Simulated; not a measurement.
# LaGaO3: relaxation and properties, part 3 of 3

Aim: for LaGaO3, find the equilibrium cell, compute bands, density of states and charges and locate the band edges and the effective masses.

DFT PBE, scalar-relativistic, plane waves, PAW. The steps go on from the part before.

**5. Seeking the band edges over the whole zone**

input.yaml

```yaml
crystal:
  lattice:
    - [5.5864260318, 0.0, 0.0]
    - [0.0, 7.8780517218, 0.0]
    - [0.0, 0.0, 5.5597968037]
  atoms:
    - { symbol: La, position: [0.9670361937, 0.25, 0.0077238734] }
    - { symbol: La, position: [0.0329638063, 0.75, 0.9922761266] }
    - { symbol: La, position: [0.5329638063, 0.75, 0.5077238734] }
    - { symbol: La, position: [0.4670361937, 0.25, 0.4922761266] }
    - { symbol: Ga, position: [0.0, 0.0, 0.5] }
    - { symbol: Ga, position: [0.0, 0.5, 0.5] }
    - { symbol: Ga, position: [0.5, 0.0, 0.0] }
    - { symbol: Ga, position: [0.5, 0.5, 0.0] }
    - { symbol: O, position: [0.7159996446, 0.041093451, 0.2830684537] }
    - { symbol: O, position: [0.2840003554, 0.541093451, 0.7169315463] }
    - { symbol: O, position: [0.7840003554, 0.958906549, 0.7830684537] }
    - { symbol: O, position: [0.2159996446, 0.458906549, 0.2169315463] }
    - { symbol: O, position: [0.2840003554, 0.958906549, 0.7169315463] }
    - { symbol: O, position: [0.7159996446, 0.458906549, 0.2830684537] }
    - { symbol: O, position: [0.2159996446, 0.041093451, 0.2169315463] }
    - { symbol: O, position: [0.7840003554, 0.541093451, 0.7830684537] }
    - { symbol: O, position: [0.515109186, 0.25, 0.9236472896] }
    - { symbol: O, position: [0.484890814, 0.75, 0.0763527104] }
    - { symbol: O, position: [-0.015109186, 0.75, 0.4236472896] }
    - { symbol: O, position: [1.015109186, 0.25, 0.5763527104] }
basis:
  ecutwfc: 420
kpoints:
  mp_grid: { grid: [4, 4, 4] }
  band_path: { path: [VBM, CBM], npoints: 2 }
hamiltonian:
  xc: pbe
scf:
  occupations: { method: gaussian, width: 0.02 }
output:
  forces: false
  stress: false
  eigenvalues: true
checkpoint:
  read: start.run
  write: ck
  compress: false
  write_wavefunctions: false
  write_every: 100000
```

Run with:

```
dft run input.yaml --threads 8 --pin off --max-ram 22528MiB --backend cpu --events-out ev --progress --plain --runs-dir out
```

Log, shortened:

```text
Warning: checkpoint.read: basis.xc_grid differs: saved 2, current 1 (points along each axis for each point of the dense box; where the key is left out runs that use forces, runs that use the stress, dielectric runs by a finite field, finite-displacement phonons, runs of [...]
Warning: RAYON_NUM_THREADS=8 ignored (pool sized by the plan → 8); use --threads N
[...]
Pseudopotentials: kind: paw
Pseudopotential: La, paw, valence charge 11, recommended cutoff 420 eV (normal), La.paw
Pseudopotential: Ga, paw, valence charge 13, recommended cutoff 420 eV (normal), Ga.paw
[...]
SCF iter   2: F=-46965.044441 eV  HF=-46965.044441 eV  |F-HF|=8.02e-9  |Δ(HF+E_count)|=   1.78e-7  Δρ=2.47e-6  dr2=1.28e-8  ethr=2.19e-11  ⟨swp⟩=4.5  Hψ=7957  notcnv=0
[...]
NSCF: frozen V_eff on 64 k-points
NSCF: frozen V_eff on 64 k-points
NSCF: frozen V_eff on 64 k-points
NSCF: frozen V_eff on 64 k-points
NSCF: frozen V_eff on 7 k-points
NSCF: frozen V_eff on 16 k-points
NSCF: frozen V_eff on 14 k-points
NSCF: frozen V_eff on 14 k-points
NSCF: frozen V_eff on 7 k-points
NSCF: frozen V_eff on 3 k-points
SCF converged after 2 iterations
Free energy (F): -46965.044441 eV
[...]
E sigma→0 (E₀):  -46965.044441 eV
Fermi energy:    12.215694 eV
[...]
--- Band table (eV; the first three rows and the last of 27) ---
[...]
```

Run time: 31 s. Hardware: 8 threads of Intel Xeon Platinum 8488C (Sapphire Rapids), shared host; peak memory 1.9 GiB.

start.run is the saved state of the run that this one goes on from.

**6. Levels beside the edges**

Edit input.yaml of step 5 so:

```diff
@@ -30,3 +30,2 @@
   mp_grid: { grid: [4, 4, 4] }
-  band_path: { path: [VBM, CBM], npoints: 2 }
 hamiltonian:
@@ -39,2 +38,35 @@
   eigenvalues: true
+  eigenstates:
+    kpoints:
+      - [0.5, 0.0, 0.5]
+      - [0.517782146, 0.0, 0.5]
+      - [0.482217854, 0.0, 0.5]
+      - [0.5, 0.025076617, 0.5]
+      - [0.5, -0.025076617, 0.5]
+      - [0.5, 0.0, 0.517697383]
+      - [0.5, 0.0, 0.482302617]
+      - [0.512573876, 0.017731846, 0.5]
+      - [0.487426124, -0.017731846, 0.5]
+      - [0.512573876, 0.0, 0.512513939]
+      - [0.487426124, 0.0, 0.487486061]
+      - [0.5, 0.017731846, 0.512513939]
+      - [0.5, -0.017731846, 0.487486061]
+      - [0.510266527, 0.014477992, 0.510217589]
+      - [0.489733473, -0.014477992, 0.489782411]
+      - [0.0, 0.0, 0.0]
+      - [0.017782146, 0.0, 0.0]
+      - [-0.017782146, 0.0, 0.0]
+      - [0.0, 0.025076617, 0.0]
+      - [0.0, -0.025076617, 0.0]
+      - [0.0, 0.0, 0.017697383]
+      - [0.0, 0.0, -0.017697383]
+      - [0.012573876, 0.017731846, 0.0]
+      - [-0.012573876, -0.017731846, 0.0]
+      - [0.012573876, 0.0, 0.012513939]
+      - [-0.012573876, 0.0, -0.012513939]
+      - [0.0, 0.017731846, 0.012513939]
+      - [0.0, -0.017731846, -0.012513939]
+      - [0.010266527, 0.014477992, 0.010217589]
+      - [-0.010266527, -0.014477992, -0.010217589]
+    e_range: [-4.833443, 4.833443]
 checkpoint:
```

Run with:

```
dft run input.yaml --threads 8 --pin off --max-ram 22528MiB --backend cpu --events-out ev --progress --plain --runs-dir out
```

Log:

```text
Warning: checkpoint.read: basis.xc_grid differs: saved 2, current 1 (points along each axis for each point of the dense box; where the key is left out runs that use forces, runs that use the stress, dielectric runs by a finite field, finite-displacement phonons, runs of phonons.displacement_patterns under a GGA or a meta-GGA, phonons by method: dfpt, dielectric runs by the response, runs on support functions, runs on PAW files under a meta-GGA or a hybrid on one, runs at kind: all_electron or under a hybrid on a GGA, runs under a text's formulas of a gradient, and runs on PAW files that evaluate rPW86 or Becke's exchange or LYP's correlation can take a finer level, which can go by the root key accuracy; a number is taken as typed: the saved number, typed, holds this deck to the state's level, where the deck is accepted there); the SCF iterates at this deck's level from the saved density; a trajectory continued from that state goes on on another energy surface; basis.xc_grid: 2, typed and accepted, keeps it on the saved one
Warning: RAYON_NUM_THREADS=8 ignored (pool sized by the plan → 8); use --threads N
[... 10 set-up lines as earlier in the session ...]
Crystal: 20 atoms, lattice volume = 244.688 Å³
Basis set: ecut = 420 eV, 4823 PW (Γ)
Bands: 104, of which v1, the nominal top of the filled ones, is band 84 counted from 1 (83 counted from 0)
[... 2 set-up lines as earlier in the session ...]
k-points: 27 of 64
[... 7 set-up lines as earlier in the session ...]
Initial density: read from a saved state, or passed on in memory by an earlier SCF of this step, an earlier step, the calling program or the single point that the run made first
[... 2 set-up lines as earlier in the session ...]
iter 1 solved again at ethr=3.35e-9 eV; its pass at ethr=3.10e-3 eV (dr2=5.63e-6 eV) is discarded
SCF iter   1: F=—  HF=-46965.044441 eV  |F-HF|=—  |Δ(HF+E_count)|=         —  Δρ=4.77e-6  dr2=3.68e-8  ethr=3.35e-9  ⟨swp⟩=8.1  Hψ=23984  notcnv=0
preconditioner: auto → Resta (q_TF=auto, 2.563 Å⁻¹)  ε∞=5.5  [insulator: Δε(μ)=3.333 eV  Ē_g=14.472 eV  σ=0.020 eV  W_gap=1.00  n_scr=66 (ndim 8)  ℏωp=30.8 eV  f_vac=0.000  D(μ)=0.00/eV (n_scr^D=0)  ε∞_Penn≈5.5]
SCF iter   2: F=-46965.044441 eV  HF=-46965.044441 eV  |F-HF|=8.02e-9  |Δ(HF+E_count)|=   1.78e-7  Δρ=2.47e-6  dr2=1.28e-8  ethr=2.19e-11  ⟨swp⟩=4.5  Hψ=7957  notcnv=0
SCF 1 converged in 2 iterations: F = -46965.044441 eV  dr2 = 1.28e-8
NSCF: frozen V_eff on 30 k-points
SCF converged after 2 iterations
Free energy (F): -46965.044441 eV
Harris-Foulkes:  -46965.044441 eV  (|F-HF|=8.02e-9)
Internal energy: -46965.044441 eV  (E = F + TS)
E sigma→0 (E₀):  -46965.044441 eV
Fermi energy:    12.215694 eV
--- Per-component energies (eV) ---
  E_band       = 164.514008
  E_kinetic    = 3342.394335
  E_local      = -12008.386760  (includes V_loc(G=0)·N_el)
  E_nonlocal   = 2695.843928
  E_hartree    = 5246.729762
  E_xc         = -1719.339735
  E_vxc        = -1954.815719  (∫ρ·V_xc dr)
  E_paw        = -31562.960289  (= ΣΔE_a)
  E_vpaw       = -2404.006566  (= ΣTr[D̂ρ^β])
  E_aug_tail   = 0.028459  (compensation charges beyond the density's cutoff)
  E_ewald      = -12959.354141
  E_smearing   = -0.000000  (= −TS)
  E_closure    = 0.000000  (closes the sum)
  Σ components = -46965.044441   (vs F -46965.044441, Δ=0.00e0)
--- Band table (eV; the first three rows and the last of 27) ---
  k-point 0: bands = ["-19.4161", "-19.3572", "-19.2925", "-19.2494", "-7.3198", "-6.8529", "-6.6177", "-6.4804", "-6.4447", "-6.2422", "-5.9921", "-5.9613", "-5.9276", "-5.8957", "-5.7532", "-5.7458", "-3.4071", "-3.2960", "-3.2336", "-3.1075", "-2.9018", "-2.8927", "-2.8637", "-2.8600", "-2.8006", "-2.4906", "-2.3391", "-2.2690", "-2.2657", "-2.2618", "-2.0860", "-2.0628", "-2.0355", "-2.0296", "-2.0168", "-1.9983", "-1.9975", "-1.9891", "-1.9760", "-1.9664", "-1.9499", "-1.9488", "-1.9479", "-1.7579", "-1.6977", "-1.1813", "-1.1581", "-1.0504", "3.0576", "4.8845", "6.3802", "6.4425", "6.4680", "6.5042", "6.6765", "6.7795", "7.1941", "7.3673", "7.9855", "8.4157", "8.6732", "8.8534", "8.9769", "9.0364", "9.0703", "9.1074", "9.2739", "9.3943", "9.4011", "9.4116", "9.5242", "9.5432", "9.6115", "9.7375", "9.8316", "9.8973", "10.0020", "10.0848", "10.1309", "10.2632", "10.3360", "10.3572", "10.3817", "10.4401", "13.8824", "15.2824", "15.2914", "15.2959", "15.3376", "15.3706", "15.3718", "15.4140", "15.4144", "15.4386", "15.4681", "15.4798", "15.4860", "15.5111", "15.5482", "15.5874", "15.5945", "15.5947", "15.6519", "15.6554"]
  k-point 1: bands = ["-19.3975", "-19.3421", "-19.3084", "-19.2642", "-7.1740", "-6.9783", "-6.9376", "-6.4599", "-6.2900", "-6.2070", "-6.1858", "-6.0528", "-5.8750", "-5.8304", "-5.8229", "-5.7559", "-3.3050", "-3.2521", "-3.1079", "-3.0328", "-2.9744", "-2.9465", "-2.7234", "-2.6752", "-2.6430", "-2.5036", "-2.4829", "-2.2267", "-2.2262", "-2.1357", "-2.0298", "-2.0266", "-2.0113", "-2.0068", "-2.0051", "-1.9951", "-1.9859", "-1.9778", "-1.9764", "-1.9652", "-1.9590", "-1.9507", "-1.9289", "-1.7883", "-1.6593", "-1.3643", "-1.2698", "-1.1262", "3.3685", "4.9966", "5.2250", "6.0165", "6.6443", "6.8623", "6.9208", "7.0790", "7.6035", "7.8481", "7.9085", "8.0650", "8.2028", "8.7933", "8.7943", "8.8952", "9.0047", "9.0518", "9.1129", "9.2310", "9.3211", "9.3440", "9.4512", "9.5573", "9.6303", "9.7415", "9.8167", "9.9312", "9.9647", "9.9765", "10.0185", "10.1289", "10.2667", "10.2749", "10.3802", "10.4639", "14.3766", "15.2389", "15.2921", "15.3174", "15.3775", "15.3847", "15.4126", "15.4142", "15.4535", "15.4603", "15.4786", "15.4806", "15.4972", "15.5076", "15.5161", "15.5438", "15.5561", "15.5765", "15.5911", "15.6329"]
  k-point 2: bands = ["-19.3542", "-19.3542", "-19.3004", "-19.3004", "-7.0912", "-7.0912", "-6.7804", "-6.7804", "-6.3599", "-6.3599", "-6.0833", "-6.0833", "-5.8431", "-5.8431", "-5.7821", "-5.7821", "-3.1743", "-3.1743", "-3.1322", "-3.1322", "-2.9064", "-2.9064", "-2.5571", "-2.5571", "-2.4555", "-2.4555", "-2.4021", "-2.4021", "-2.1108", "-2.1108", "-2.0374", "-2.0374", "-2.0181", "-2.0181", "-1.9828", "-1.9828", "-1.9803", "-1.9803", "-1.9601", "-1.9601", "-1.9415", "-1.9415", "-1.7500", "-1.7500", "-1.5721", "-1.5721", "-1.3664", "-1.3664", "4.1680", "4.1680", "5.3341", "5.3341", "6.6919", "6.6919", "7.5363", "7.5363", "7.9346", "7.9346", "7.9498", "7.9498", "8.3617", "8.3617", "8.5668", "8.5668", "8.6671", "8.6671", "9.2274", "9.2274", "9.2725", "9.2725", "9.4594", "9.4594", "9.4932", "9.4932", "9.8125", "9.8125", "9.9728", "9.9728", "10.0292", "10.0292", "10.1964", "10.1964", "10.4963", "10.4963", "15.2814", "15.2814", "15.3309", "15.3309", "15.3879", "15.3879", "15.3906", "15.3906", "15.4258", "15.4258", "15.4847", "15.4847", "15.4920", "15.4920", "15.5010", "15.5010", "15.5347", "15.5347", "15.5899", "15.5899"]
  k-point 26: bands = ["-19.3255", "-19.3255", "-19.3255", "-19.3255", "-7.0928", "-7.0928", "-7.0928", "-7.0928", "-6.1876", "-6.1876", "-6.1876", "-6.1876", "-5.7722", "-5.7722", "-5.7722", "-5.7722", "-2.9642", "-2.9642", "-2.9642", "-2.9642", "-2.7543", "-2.7543", "-2.7543", "-2.7543", "-2.4166", "-2.4166", "-2.4166", "-2.4166", "-2.0162", "-2.0162", "-2.0162", "-2.0162", "-2.0059", "-2.0059", "-2.0059", "-2.0059", "-1.9852", "-1.9852", "-1.9852", "-1.9852", "-1.8465", "-1.8465", "-1.8465", "-1.8465", "-1.5395", "-1.5395", "-1.5395", "-1.5395", "5.2737", "5.2737", "5.2737", "5.2737", "6.7019", "6.7019", "6.7019", "6.7019", "7.7881", "7.7881", "7.7881", "7.7881", "8.1774", "8.1774", "8.1774", "8.1774", "8.8167", "8.8167", "8.8167", "8.8167", "9.2899", "9.2899", "9.2899", "9.2899", "9.4518", "9.4518", "9.4518", "9.4518", "9.9512", "9.9512", "9.9512", "9.9512", "10.3365", "10.3365", "10.3365", "10.3365", "15.3528", "15.3528", "15.3528", "15.3528", "15.4184", "15.4184", "15.4184", "15.4184", "15.5189", "15.5189", "15.5189", "15.5189", "15.5577", "15.5577", "15.5577", "15.5577", "15.6187", "15.6187", "15.6187", "15.6187"]
```

It took 12 s on 8 threads of Intel Xeon Platinum 8488C (Sapphire Rapids), shared host; peak memory 1.8 GiB.

The search puts the valence top at k = (0.500, 0.000, 0.500) and the conduction bottom at (0.000, 0.000, 0.000), 3.33 eV apart.

Effective masses from the curvature, by central differences over 0.02 1/Å, in electron masses along Cartesian directions (n/a: flat, of the wrong sign, or not an extremum):

```csv
carrier,band,x,y,z,[110],[101],[011],[111]
hole,84,2.16,2.60,1.92,2.33,2.91,2.19,2.77
hole,83,2.16,2.60,1.92,2.33,1.52,2.19,1.76
electron,85,0.39,0.52,0.61,0.45,0.48,0.56,0.49
```

Spin-orbit coupling is left out. 

**7. Summary of results**

The summary covers parts 1 to 3. Changes of volume or cell count from the first structure of part 1.

| quantity | value |
| --- | --- |
| relaxed cell | a = 5.586 Å, b = 7.878 Å, c = 5.560 Å, α = 90.00°, β = 90.00°, γ = 90.00° |
| space group (0.01 Å) | Pnma (No. 62) |
| volume | 12.23 Å³/atom |
| gap | 3.33 eV, indirect on the path |
| gap over the zone | 3.33 eV, indirect |
| valence top, conduction bottom (fractional k) | (0.500, 0.000, 0.500), (0.000, 0.000, 0.000) |
| hole masses | 1.52 to 2.91 m0 along the directions sampled |
| electron masses | 0.39 to 0.61 m0 along the directions sampled |

**Reading.** The relaxed volume is 3.8 % larger than at the start. PBE usually gives cells somewhat too large. The gap is 3.33 eV, with the valence top at U and the conduction bottom at Γ on the path. Of the projected weight, the top eV of the valence band is O 2p (91 %), and the lowest eV of the conduction band Ga 4s (43 %) and O 2s (19 %). The curvatures give 0.39 to 0.61 m0 for electrons and 1.52 to 2.91 m0 for holes. These cover the sampled directions only. These runs have no spin-orbit coupling; with La it would split and shift bands.
